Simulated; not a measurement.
# Rb4Cl: from a guess to a relaxed structure

Aim: relax a trial structure of Rb4Cl and see where it ends.

Computed with an electronic-structure code (DFT PBE, scalar-relativistic, plane waves, PAW, unless a step's input says otherwise).

### 1 The structure to begin with

The structure is cubic, space group I-43m (No. 217). Conventional cell: a = 7.823 Å, b = 7.823 Å, c = 7.823 Å, α = 90.00°, β = 90.00°, γ = 90.00°. Rb (site symmetry 3m) is surrounded by 1 Cl at 2.32 Å. Cl (site symmetry -43m) has 4 Rb at 2.32 Å as nearest neighbours.

Coordinates:

```xyz
5
Lattice="-3.9113 3.9113 3.9113 3.9113 -3.9113 3.9113 3.9113 3.9113 -3.9113" Properties=species:S:1:pos:R:3 pbc="T T T"
Rb    2.5717   -2.5717    2.5717
Rb    1.3396    1.3396    1.3396
Rb    2.5717    2.5717   -2.5717
Rb   -2.5717    2.5717    2.5717
Cl    0.0000    0.0000    0.0000
```

Recipe of the guess: species swapped into a database cell of SiF4 (I-43m, No. 217), with Cl on the Si sites and Rb on the F sites. Its size is a rough estimate.

### 2 A first look at the guess

Input file input.yaml:

```yaml
crystal:
  lattice:
    - [-3.91132405, 3.91132405, 3.91132405]
    - [3.91132405, -3.91132405, 3.91132405]
    - [3.91132405, 3.91132405, -3.91132405]
  atoms:
    - { symbol: Rb, position: [0.0, 0.65750057, 0.0] }
    - { symbol: Rb, position: [0.34249943, 0.34249943, 0.34249943] }
    - { symbol: Rb, position: [0.0, 0.0, 0.65750057] }
    - { symbol: Rb, position: [0.65750057, 0.0, 0.0] }
    - { symbol: Cl, position: [0.0, 0.0, 0.0] }
basis:
  ecutwfc: 420
kpoints:
  mp_grid: { grid: [4, 4, 4] }
hamiltonian:
  xc: pbe
scf:
  occupations: { method: gaussian, width: 0.1 }
  lower_state_search: "off"
output:
  forces: true
  stress: true
  eigenvalues: true
```

Launch:

```bash
$ dft run input.yaml --threads 1 --pin off --max-ram 2048MiB --backend cpu --events-out ev --progress --plain --runs-dir out
```

The program printed (excerpt; [...] marks lines left out):

```text
[...]
SCF converged after 7 iterations
Free energy (F): -14144.806446 eV
[...]
E sigma→0 (E₀):  -14144.795234 eV
Entropy (-TS):   -0.022423 eV (-4.485 meV/atom)
Fermi energy:    5.038954 eV
[...]
--- Forces (eV/Å), atoms counted from 1 ---
  atom   1  Rb    -3.80298419     3.80298419    -3.80298419
  atom   2  Rb     3.80298419     3.80298419     3.80298419
  atom   3  Rb    -3.80298419    -3.80298419     3.80298419
  atom   4  Rb     3.80298419    -3.80298419    -3.80298419
  atom   5  Cl     0.00000000    -0.00000000    -0.00000000
[...]
--- Stress (GPa, compression-positive) ---
       15.156718       0.000000      -0.000000
       -0.000000      15.156718      -0.000000
       -0.000000      -0.000000      15.156718
  P = ⅓ Tr σ = 15.1567 GPa (151.567 kbar)
--- Band table (eV; the first three rows and the last of 8) ---
  k-point 0: bands = ["-24.1634", "-23.9586", "-23.9586", "-23.9586", "-15.0412", "-9.2718", "-9.2718", "-9.2718", "-8.0521", "-8.0521", "-8.0156", "-8.0156", "-8.0156", "-8.0040", "-8.0040", "-8.0040", "-6.4608", "-0.8791", "-0.8791", "-0.8791", "2.8697", "5.7829", "5.7829", "6.2973", [...]
[...]
```

Run time: 4.3 s. Hardware: 1 thread of Arm Neoverse V1, shared host; peak memory 0.37 GiB.

From the probe: pressure 15.2 GPa, largest force 6.59 eV/Å, gap on this mesh none (metal). A guess like this is first relaxed loosely on the coarse mesh.

### 3 Coarse relaxation

input.yaml, as its differences from that of step 2:

```diff
@@ -24 +24,6 @@
   eigenvalues: true
+relax:
+  adjacent_minimum: "off"
+  f_tol: 0.04
+  max_steps: 70
+  cell: { stress_tol: 0.4 }
```

Launch:

```bash
$ dft run input.yaml --threads 1 --pin off --max-ram 2048MiB --backend cpu --events-out ev --progress --plain --runs-dir out
```

The program printed:

```text
Warning: RAYON_NUM_THREADS=1 ignored (pool sized by the plan → 1); use --threads N
Engine: dft, aarch64-unknown-linux-gnu
Pseudopotentials: kind: paw
Pseudopotential: Rb, paw, valence charge 9, recommended cutoff 420 eV (normal), Rb.paw
Pseudopotential: Cl, paw, valence charge 7, recommended cutoff 420 eV (normal), Cl.paw
Functional definition: PBE
  parameter kappa = 0.804
  parameter beta = 0.06672455060314922
  exchange = pbe_x(kappa = kappa, mu = beta*pi^2/3)
  correlation = pbe_c(beta = beta)
Crystal: 5 atoms, lattice volume = 239.349 Å³
Basis set: ecut = 420 eV, 4729 PW (Γ), exchange–correlation on 96×96×96 points (8 copies of the dense FFT grid, shifted against one another)
Bands: 27, of which v1, the nominal top of the filled ones, is band 22 counted from 1 (21 counted from 0)
Symmetry: 24 space group operations
Space group: I-43m (ITA 217), of the structure as read, at distance tolerance 6.2e-5 Å
k-points: 8 of 64 (time reversal used)
Non-local potential: Rb, projectors of the file, l = 0: 3, l = 1: 2, l = 2: 2
Non-local potential: Cl, projectors of the file, l = 0: 2, l = 1: 2, l = 2: 2
PAW form: soft (Blöchl's): semilocal exchange-correlation on the pseudo side does not see the compensation charge
PAW one-centre angular grid: Rb, 110 points (default); XC on 64 Gauss nodes
PAW one-centre angular grid: Cl, 110 points (default); XC on 64 Gauss nodes
Initial density: superposition of atomic densities (neutral atoms: chi_scale 0, normalization atom), corrected by the library's trained network
Initial wavefunctions: pseudopotential atomic-orbital guess
Functional: x = pbe(κ = 0.804, μ = 0.2195149727645171), c = pbe(β = 0.06672455060314922)
SCF iter   1: F=—  HF=-14144.867185 eV  |F-HF|=—  |Δ(HF+E_count)|=         —  Δρ=5.10e-3  dr2=1.71e-1  ethr=1.77e-3  ⟨swp⟩=8.0  Hψ=1195  notcnv=0
preconditioner: auto → Resta (q_TF=auto, 2.049 Å⁻¹)  ε∞=2.8  [insulator: Δε(μ)=0.267 eV  Ē_g=5.299 eV  σ=0.100 eV  W_gap=0.55  n_scr=42 (ndim 8)  ℏωp=7.2 eV  f_vac=0.000  D(μ)=4.39/eV (n_scr^D=18)  ε∞_Penn≈2.8]
SCF iter   2: F=—  HF=-14144.813945 eV  |F-HF|=—  |Δ(HF+E_count)|=   5.32e-2  Δρ=2.10e-3  dr2=2.59e-2  ethr=3.98e-4  ⟨swp⟩=2.1  Hψ=445  notcnv=0  defer=4
SCF iter   3: F=—  HF=-14144.807249 eV  |F-HF|=—  |Δ(HF+E_count)|=   6.70e-3  Δρ=8.43e-4  dr2=3.78e-3  ethr=6.01e-5  ⟨swp⟩=2.0  Hψ=242  notcnv=0  defer=4
SCF iter   4: F=—  HF=-14144.806577 eV  |F-HF|=—  |Δ(HF+E_count)|=   6.72e-4  Δρ=1.23e-4  dr2=5.81e-5  ethr=8.80e-6  ⟨swp⟩=3.0  Hψ=356  notcnv=0  defer=4
SCF iter   5: F=—  HF=-14144.806445 eV  |F-HF|=—  |Δ(HF+E_count)|=   1.32e-4  Δρ=2.71e-5  dr2=2.89e-6  ethr=1.35e-7  ⟨swp⟩=3.0  Hψ=387  notcnv=0  defer=6
SCF iter   6: F=—  HF=-14144.806446 eV  |F-HF|=—  |Δ(HF+E_count)|=   3.74e-7  Δρ=6.43e-6  dr2=1.07e-7  ethr=6.71e-9  ⟨swp⟩=2.1  Hψ=326  notcnv=0  defer=6
SCF iter   7: F=-14144.806446 eV  HF=-14144.806446 eV  |F-HF|=4.51e-9  |Δ(HF+E_count)|=   6.87e-8  Δρ=1.09e-6  dr2=3.52e-9  ethr=2.33e-10  ⟨swp⟩=11.0  Hψ=1212  notcnv=0
SCF 1 converged in 7 iterations: F = -14144.806446 eV  dr2 = 3.52e-9
relax step   1: F+E_penalty+E_count = -14144.80644586 eV  Δ(F+E_penalty+E_count) = +0.000e0 eV  max|allowed force component| = 3.803e0 eV/Å  Δτ_max = 0.0000 Å  P = +15.157 GPa  Ω = 239.349 Å³  (7 SCF iters, dr2 threshold 1.00e-7 eV, accepted)
Crystal: 5 atoms, lattice volume = 252.449 Å³
Basis set: ecut = 420 eV, 4921 PW (Γ), exchange–correlation on 96×96×96 points (8 copies of the dense FFT grid, shifted against one another)
Initial density: handed on by an earlier stage of this run
Initial wavefunctions: those handed on with the density
iter 1 solved again at ethr=3.48e-4 eV; its pass at ethr=3.10e-3 eV (dr2=1.49e-1 eV) is discarded
SCF iter   1: F=—  HF=-14149.282402 eV  |F-HF|=—  |Δ(HF+E_count)|=         —  Δρ=8.17e-3  dr2=1.47e-1  ethr=3.48e-4  ⟨swp⟩=1.0  Hψ=1238  notcnv=0
preconditioner: auto → Resta (q_TF=auto, 2.031 Å⁻¹)  ε∞=2.3  [insulator: Δε(μ)=0.258 eV  Ē_g=11.946 eV  σ=0.100 eV  W_gap=0.54  n_scr=42 (ndim 8)  ℏωp=13.4 eV  f_vac=0.000  D(μ)=4.25/eV (n_scr^D=18)  ε∞_Penn≈2.3]
SCF iter   2: F=—  HF=-14149.248736 eV  |F-HF|=—  |Δ(HF+E_count)|=   3.37e-2  Δρ=3.07e-3  dr2=1.17e-2  ethr=3.41e-4  ⟨swp⟩=2.0  Hψ=370  notcnv=0
SCF iter   3: F=—  HF=-14149.249322 eV  |F-HF|=—  |Δ(HF+E_count)|=   5.86e-4  Δρ=9.34e-4  dr2=9.46e-4  ethr=2.72e-5  ⟨swp⟩=2.1  Hψ=386  notcnv=0
SCF iter   4: F=—  HF=-14149.249832 eV  |F-HF|=—  |Δ(HF+E_count)|=   5.11e-4  Δρ=6.95e-5  dr2=8.12e-6  ethr=2.20e-6  ⟨swp⟩=2.0  Hψ=346  notcnv=0
SCF iter   5: F=—  HF=-14149.249705 eV  |F-HF|=—  |Δ(HF+E_count)|=   1.27e-4  Δρ=1.37e-5  dr2=4.63e-7  ethr=1.16e-9  ⟨swp⟩=10.9  Hψ=1364  notcnv=0
SCF iter   6: F=-14149.249706 eV  HF=-14149.249706 eV  |F-HF|=1.03e-8  |Δ(HF+E_count)|=   7.58e-7  Δρ=2.35e-6  dr2=1.40e-8  ethr=1.08e-9  ⟨swp⟩=3.1  Hψ=829  notcnv=0
SCF 2 converged in 6 iterations: F = -14149.249706 eV  dr2 = 1.40e-8
relax step   2: F+E_penalty+E_count = -14149.24970558 eV  Δ(F+E_penalty+E_count) = -4.443e0 eV  max|allowed force component| = 1.634e0 eV/Å  Δτ_max = 0.1951 Å  P = +7.702 GPa  Ω = 252.449 Å³  energy of the carried Pulay correction = -1.223e-4 eV  (6 SCF iters, dr2 threshold 5.00e-7 eV, accepted)
Crystal: 5 atoms, lattice volume = 290.430 Å³
Basis set: ecut = 420 eV, 5721 PW (Γ), exchange–correlation on 96×96×96 points (8 copies of the dense FFT grid, shifted against one another)
iter 1 solved again at ethr=1.03e-4 eV; its pass at ethr=3.10e-3 eV (dr2=4.42e-2 eV) is discarded
SCF iter   1: F=—  HF=-14151.134404 eV  |F-HF|=—  |Δ(HF+E_count)|=         —  Δρ=2.98e-3  dr2=4.33e-2  ethr=1.03e-4  ⟨swp⟩=2.0  Hψ=1202  notcnv=0
preconditioner: auto → Resta (q_TF=auto, 1.984 Å⁻¹)  ε∞=2.4  [insulator: Δε(μ)=0.238 eV  Ē_g=5.534 eV  σ=0.100 eV  W_gap=0.54  n_scr=42 (ndim 8)  ℏωp=6.5 eV  f_vac=0.000  D(μ)=4.24/eV (n_scr^D=18)  ε∞_Penn≈2.4]
SCF iter   2: F=—  HF=-14151.124839 eV  |F-HF|=—  |Δ(HF+E_count)|=   9.57e-3  Δρ=1.64e-3  dr2=1.43e-2  ethr=1.01e-4  ⟨swp⟩=1.0  Hψ=216  notcnv=0
SCF iter   3: F=—  HF=-14151.121591 eV  |F-HF|=—  |Δ(HF+E_count)|=   3.25e-3  Δρ=2.18e-4  dr2=2.50e-4  ethr=3.33e-5  ⟨swp⟩=2.0  Hψ=356  notcnv=0
SCF iter   4: F=—  HF=-14151.121498 eV  |F-HF|=—  |Δ(HF+E_count)|=   9.30e-5  Δρ=5.46e-5  dr2=1.35e-5  ethr=5.81e-7  ⟨swp⟩=3.0  Hψ=434  notcnv=0
SCF iter   5: F=—  HF=-14151.121503 eV  |F-HF|=—  |Δ(HF+E_count)|=   4.42e-6  Δρ=1.21e-5  dr2=8.76e-7  ethr=3.13e-8  ⟨swp⟩=3.0  Hψ=385  notcnv=0
SCF iter   6: F=-14151.121503 eV  HF=-14151.121503 eV  |F-HF|=1.89e-9  |Δ(HF+E_count)|=   1.39e-7  Δρ=4.69e-6  dr2=7.07e-8  ethr=1.16e-9  ⟨swp⟩=8.5  Hψ=1100  notcnv=0
SCF 3 converged in 6 iterations: F = -14151.121503 eV  dr2 = 7.07e-8
relax step   3: F+E_penalty+E_count = -14151.12150304 eV  Δ(F+E_penalty+E_count) = -1.872e0 eV  max|allowed force component| = 7.256e-1 eV/Å  Δτ_max = 0.0752 Å  P = +3.418 GPa  Ω = 290.430 Å³  energy of the carried Pulay correction = -4.428e-4 eV  (6 SCF iters, dr2 threshold 5.00e-7 eV, accepted)
Crystal: 5 atoms, lattice volume = 331.678 Å³
Basis set: ecut = 420 eV, 6531 PW (Γ), exchange–correlation on 96×96×96 points (8 copies of the dense FFT grid, shifted against one another)
iter 1 solved again at ethr=1.08e-4 eV; its pass at ethr=3.10e-3 eV (dr2=4.63e-2 eV) is discarded
SCF iter   1: F=—  HF=-14151.908382 eV  |F-HF|=—  |Δ(HF+E_count)|=         —  Δρ=1.88e-3  dr2=4.80e-2  ethr=1.08e-4  ⟨swp⟩=1.9  Hψ=1173  notcnv=0
preconditioner: auto → Resta (q_TF=auto, 1.941 Å⁻¹)  ε∞=2.3  [insulator: Δε(μ)=0.224 eV  Ē_g=5.308 eV  σ=0.100 eV  W_gap=0.54  n_scr=42 (ndim 8)  ℏωp=6.1 eV  f_vac=0.000  D(μ)=4.26/eV (n_scr^D=18)  ε∞_Penn≈2.3]
SCF iter   2: F=—  HF=-14151.894110 eV  |F-HF|=—  |Δ(HF+E_count)|=   1.43e-2  Δρ=1.16e-3  dr2=1.34e-2  ethr=1.08e-4  ⟨swp⟩=2.0  Hψ=240  notcnv=0
SCF iter   3: F=—  HF=-14151.889800 eV  |F-HF|=—  |Δ(HF+E_count)|=   4.31e-3  Δρ=2.56e-4  dr2=7.64e-4  ethr=3.12e-5  ⟨swp⟩=2.9  Hψ=396  notcnv=0
SCF iter   4: F=—  HF=-14151.889707 eV  |F-HF|=—  |Δ(HF+E_count)|=   9.26e-5  Δρ=8.61e-5  dr2=4.02e-5  ethr=1.78e-6  ⟨swp⟩=2.1  Hψ=290  notcnv=0
SCF iter   5: F=—  HF=-14151.889570 eV  |F-HF|=—  |Δ(HF+E_count)|=   1.37e-4  Δρ=2.05e-5  dr2=2.33e-6  ethr=9.36e-8  ⟨swp⟩=2.0  Hψ=352  notcnv=0
SCF iter   6: F=-14151.889571 eV  HF=-14151.889571 eV  |F-HF|=4.56e-8  |Δ(HF+E_count)|=   1.19e-6  Δρ=3.67e-6  dr2=6.28e-8  ethr=1.16e-9  ⟨swp⟩=9.5  Hψ=1120  notcnv=0
SCF 4 converged in 6 iterations: F = -14151.889571 eV  dr2 = 6.28e-8
relax step   4: F+E_penalty+E_count = -14151.88957129 eV  Δ(F+E_penalty+E_count) = -7.681e-1 eV  max|allowed force component| = 2.853e-1 eV/Å  Δτ_max = 0.0526 Å  P = +1.305 GPa  Ω = 331.678 Å³  energy of the carried Pulay correction = -7.432e-4 eV  (6 SCF iters, dr2 threshold 5.00e-7 eV, accepted)
Crystal: 5 atoms, lattice volume = 378.334 Å³
Basis set: ecut = 420 eV, 7395 PW (Γ), exchange–correlation on 96×96×96 points (8 copies of the dense FFT grid, shifted against one another)
iter 1 solved again at ethr=1.36e-4 eV; its pass at ethr=3.10e-3 eV (dr2=5.86e-2 eV) is discarded
SCF iter   1: F=—  HF=-14152.171388 eV  |F-HF|=—  |Δ(HF+E_count)|=         —  Δρ=1.97e-3  dr2=6.03e-2  ethr=1.36e-4  ⟨swp⟩=1.0  Hψ=1146  notcnv=0
preconditioner: auto → Resta (q_TF=auto, 1.899 Å⁻¹)  ε∞=2.3  [insulator: Δε(μ)=0.211 eV  Ē_g=4.968 eV  σ=0.100 eV  W_gap=0.54  n_scr=42 (ndim 8)  ℏωp=5.7 eV  f_vac=0.000  D(μ)=4.30/eV (n_scr^D=18)  ε∞_Penn≈2.3]
SCF iter   2: F=—  HF=-14152.151967 eV  |F-HF|=—  |Δ(HF+E_count)|=   1.94e-2  Δρ=1.10e-3  dr2=1.45e-2  ethr=1.36e-4  ⟨swp⟩=2.0  Hψ=240  notcnv=0
SCF iter   3: F=—  HF=-14152.146900 eV  |F-HF|=—  |Δ(HF+E_count)|=   5.07e-3  Δρ=3.03e-4  dr2=1.46e-3  ethr=3.38e-5  ⟨swp⟩=2.0  Hψ=318  notcnv=0
SCF iter   4: F=—  HF=-14152.146709 eV  |F-HF|=—  |Δ(HF+E_count)|=   1.91e-4  Δρ=9.54e-5  dr2=4.75e-5  ethr=3.41e-6  ⟨swp⟩=2.9  Hψ=344  notcnv=0
SCF iter   5: F=—  HF=-14152.146570 eV  |F-HF|=—  |Δ(HF+E_count)|=   1.39e-4  Δρ=1.71e-5  dr2=2.09e-6  ethr=1.10e-7  ⟨swp⟩=2.0  Hψ=356  notcnv=0
SCF iter   6: F=-14152.146571 eV  HF=-14152.146571 eV  |F-HF|=2.91e-8  |Δ(HF+E_count)|=   9.50e-7  Δρ=4.24e-6  dr2=1.06e-7  ethr=1.16e-9  ⟨swp⟩=9.5  Hψ=1120  notcnv=0
SCF 5 converged in 6 iterations: F = -14152.146571 eV  dr2 = 1.06e-7
relax step   5: F+E_penalty+E_count = -14152.14657096 eV  Δ(F+E_penalty+E_count) = -2.570e-1 eV  max|allowed force component| = 1.843e-2 eV/Å  Δτ_max = 0.0759 Å  P = +0.072 GPa  Ω = 378.334 Å³  energy of the carried Pulay correction = -1.036e-3 eV  (6 SCF iters, dr2 threshold 5.00e-7 eV, accepted)
Basis set: ecut = 420 eV, 7395 PW (Γ), exchange–correlation on 108×108×108 points (8 copies of the dense FFT grid, shifted against one another)
Initial wavefunctions: pseudopotential atomic-orbital guess (no wavefunctions were taken with the density)
iter 1 solved again at ethr=6.29e-7 eV; its pass at ethr=3.10e-3 eV (dr2=2.71e-4 eV) is discarded
SCF iter   1: F=—  HF=-14152.153094 eV  |F-HF|=—  |Δ(HF+E_count)|=         —  Δρ=2.95e-4  dr2=4.85e-5  ethr=6.29e-7  ⟨swp⟩=4.2  Hψ=1743  notcnv=0
preconditioner: auto → Resta (q_TF=auto, 1.899 Å⁻¹)  ε∞=2.5  [insulator: Δε(μ)=0.210 eV  Ē_g=4.700 eV  σ=0.100 eV  W_gap=0.54  n_scr=42 (ndim 8)  ℏωp=5.7 eV  f_vac=0.000  D(μ)=4.28/eV (n_scr^D=18)  ε∞_Penn≈2.5]
SCF iter   2: F=—  HF=-14152.153581 eV  |F-HF|=—  |Δ(HF+E_count)|=   4.87e-4  Δρ=1.54e-4  dr2=1.23e-5  ethr=1.13e-7  ⟨swp⟩=2.0  Hψ=348  notcnv=0
SCF iter   3: F=—  HF=-14152.153793 eV  |F-HF|=—  |Δ(HF+E_count)|=   2.12e-4  Δρ=7.46e-6  dr2=2.19e-7  ethr=2.87e-8  ⟨swp⟩=2.0  Hψ=356  notcnv=0
SCF iter   4: F=—  HF=-14152.153725 eV  |F-HF|=—  |Δ(HF+E_count)|=   6.78e-5  Δρ=2.18e-6  dr2=1.51e-8  ethr=5.10e-10  ⟨swp⟩=2.1  Hψ=352  notcnv=0
SCF iter   5: F=-14152.153725 eV  HF=-14152.153725 eV  |F-HF|=1.36e-10  |Δ(HF+E_count)|=   1.88e-8  Δρ=3.16e-7  dr2=1.46e-9  ethr=7.44e-12  ⟨swp⟩=8.5  Hψ=1031  notcnv=0
SCF 6 converged in 5 iterations: F = -14152.153725 eV  dr2 = 1.46e-9
relax step   6: F+E_penalty+E_count = -14152.15372526 eV  Δ(F+E_penalty+E_count) = -7.154e-3 eV  max|allowed force component| = 1.832e-2 eV/Å  Δτ_max = 0.0000 Å  P = +0.097 GPa  Ω = 378.334 Å³  stress off target by 9.74e-2 GPa  SCF on the basis re-selected at this cell (its energy is not comparable with the rows above)  (5 SCF iters)
basis re-selected at this cell: Δ(F+E_penalty+E_count) = -7.154e-3 eV, ΔP = +0.026 GPa vs the last step (what re-selecting the basis moved, of the pressure what is left beyond the Pulay correction that the steps carried, after the strain that the cell walked since its last selection, with what the two solves' SCF thresholds leave and, on support functions, any second-order correction that the steps lacked; it is no measure of the basis error at this ecutwfc). The dense FFT grid was sized anew with the basis: this SCF ran on 54×54×54 points, the steps before it on 48×48×48, so part of this shift can come from that change (see relax.cell in the input reference). This SCF's stress stands 9.74e-2 GPa from its target on what of the cell is left free (relax.cell.stress_tol is 4.00e-1 GPa) and its largest allowed force component is 1.83e-2 eV/Å (relax.f_tol is 4.00e-2 eV/Å): within both
SCF converged after 5 iterations
Free energy (F): -14152.153725 eV
Harris-Foulkes:  -14152.153725 eV  (|F-HF|=1.36e-10)
Internal energy: -14152.132321 eV  (E = F + TS)
E sigma→0 (E₀):  -14152.143023 eV
Entropy (-TS):   -0.021404 eV (-4.281 meV/atom)
Fermi energy:    2.345917 eV
--- Per-component energies (eV) ---
  E_band       = -509.198767
  E_kinetic    = 926.701330
  E_local      = -3372.744502  (includes V_loc(G=0)·N_el)
  E_nonlocal   = 722.092529
  E_hartree    = 1012.352710
  E_xc         = -626.204791
  E_vxc        = -665.302868  (∫ρ·V_xc dr)
  E_paw        = -11131.270171  (= ΣΔE_a)
  E_vpaw       = -144.649635  (= ΣTr[D̂ρ^β])
  E_aug_tail   = 0.000087  (compensation charges beyond the density's cutoff)
  E_ewald      = -1683.059514
  E_smearing   = -0.021404  (= −TS)
  E_closure    = -0.000000  (closes the sum)
  Σ components = -14152.153725   (vs F -14152.153725, Δ=0.00e0)
--- Forces (eV/Å), atoms counted from 1 ---
  atom   1  Rb    -0.01832022     0.01832022    -0.01832022
  atom   2  Rb     0.01832022     0.01832022     0.01832022
  atom   3  Rb    -0.01832022    -0.01832022     0.01832022
  atom   4  Rb     0.01832022    -0.01832022    -0.01832022
  atom   5  Cl     0.00000000    -0.00000000    -0.00000000
  max |Σ_I F_I| component: 1.71e-17 eV/Å
--- Stress (GPa, compression-positive) ---
        0.097423      -0.000000      -0.000000
        0.000000       0.097423      -0.000000
       -0.000000      -0.000000       0.097423
  P = ⅓ Tr σ = 0.0974 GPa (0.974 kbar)
--- Band table (eV; the first three rows and the last of 8) ---
  k-point 0: bands = ["-26.6839", "-26.6761", "-26.6761", "-26.6761", "-14.0688", "-10.8328", "-10.8328", "-10.8328", "-10.8137", "-10.8137", "-10.8137", "-10.7353", "-10.7353", "-10.7297", "-10.7297", "-10.7297", "-10.6107", "-2.3480", "-2.3480", "-2.3480", "0.6796", "3.2990", "3.2990", "3.9660", "3.9660", "3.9660", "4.2188"]
  k-point 1: bands = ["-26.6826", "-26.6771", "-26.6764", "-26.6761", "-14.0712", "-10.8347", "-10.8268", "-10.8119", "-10.8082", "-10.7991", "-10.7950", "-10.7545", "-10.7502", "-10.7382", "-10.7322", "-10.7314", "-10.6211", "-2.3978", "-2.3723", "-2.3506", "0.9800", "2.7903", "3.2195", "3.5728", "3.7586", "3.8971", "4.3959"]
  k-point 2: bands = ["-26.6802", "-26.6793", "-26.6767", "-26.6761", "-14.0736", "-10.8342", "-10.8157", "-10.7934", "-10.7895", "-10.7842", "-10.7788", "-10.7704", "-10.7594", "-10.7527", "-10.7457", "-10.7369", "-10.6359", "-2.4453", "-2.3965", "-2.3532", "1.7347", "1.8098", "3.1021", "3.4632", "3.7040", "3.9914", "4.4266"]
  k-point 7: bands = ["-26.6792", "-26.6792", "-26.6792", "-26.6745", "-14.0785", "-10.8354", "-10.8354", "-10.8036", "-10.8036", "-10.8036", "-10.7404", "-10.7404", "-10.7404", "-10.7331", "-10.7331", "-10.7331", "-10.6777", "-2.4479", "-2.4479", "-2.4479", "2.6077", "2.6077", "2.6077", "2.6146", "2.6146", "3.5877", "4.8468"]
--- Relaxed structure (5 steps of the walk, 5 accepted, 1 SCFs on fresh bases) ---
  F+E_penalty+E_count = -14152.15372526 eV   max|allowed force component| = 1.832e-2 eV/Å   (the final SCF, on the basis selected at the relaxed cell)
  cell:  # Å, volume = 378.3340 Å³
    - [-4.556224570350166, 4.556224570350166, 4.556224570350166]
    - [4.556224570350166, -4.556224570350166, 4.556224570350166]
    - [4.556224570350166, 4.556224570350166, -4.556224570350166]
  atoms:
    - { symbol: Rb, position: [0.0, 0.5986457440793592, 0.0] }
    - { symbol: Rb, position: [0.40135425592064045, 0.40135425592064056, 0.40135425592064056] }
    - { symbol: Rb, position: [0.0, 0.0, 0.5986457440793592] }
    - { symbol: Rb, position: [0.5986457440793592, 0.0, 0.0] }
    - { symbol: Cl, position: [1.0644314531659258e-18, 8.870262109715832e-20, 2.6610786329147957e-19] }
```

Run time: 33 s. Hardware: 1 thread of Arm Neoverse V1, shared host; peak memory 0.45 GiB.

Relaxation path:

| step | E - E(step 1) (eV/cell) | largest force component (eV/Å) | pressure (GPa) | volume (Å³) |
| --- | --- | --- | --- | --- |
| 1 | 0.0000 | 3.8030 | 15.16 | 239.35 |
| 2 | -4.4433 | 1.6342 | 7.70 | 252.45 |
| 3 | -6.3151 | 0.7256 | 3.42 | 290.43 |
| 4 | -7.0831 | 0.2853 | 1.30 | 331.68 |
| 5 | -7.3401 | 0.0184 | 0.07 | 378.33 |
| 6 | -7.3473 | 0.0183 | 0.10 | 378.33 |

Step 1 is the start. Step 6 repeats the geometry before it on a plane-wave basis chosen anew for that cell, so its energy need not be comparable with the rows above.

Lengths and angles in the start's conventional setting:

|  | before | after | change |
| --- | --- | --- | --- |
| a (Å) | 7.823 | 9.112 | +16.5 % |
| b (Å) | 7.823 | 9.112 | +16.5 % |
| c (Å) | 7.823 | 9.112 | +16.5 % |
| volume (Å³/atom) | 47.87 | 75.67 | +58.1 % |
| shortest distance (Å) | 2.320 | 3.167 | +36.5 % |
| space group (0.01 Å) | I-43m | I-43m | same |

The run keeps the 24 symmetry operations of the start, so it could not have lowered the symmetry.

[end of part 1 of 2]
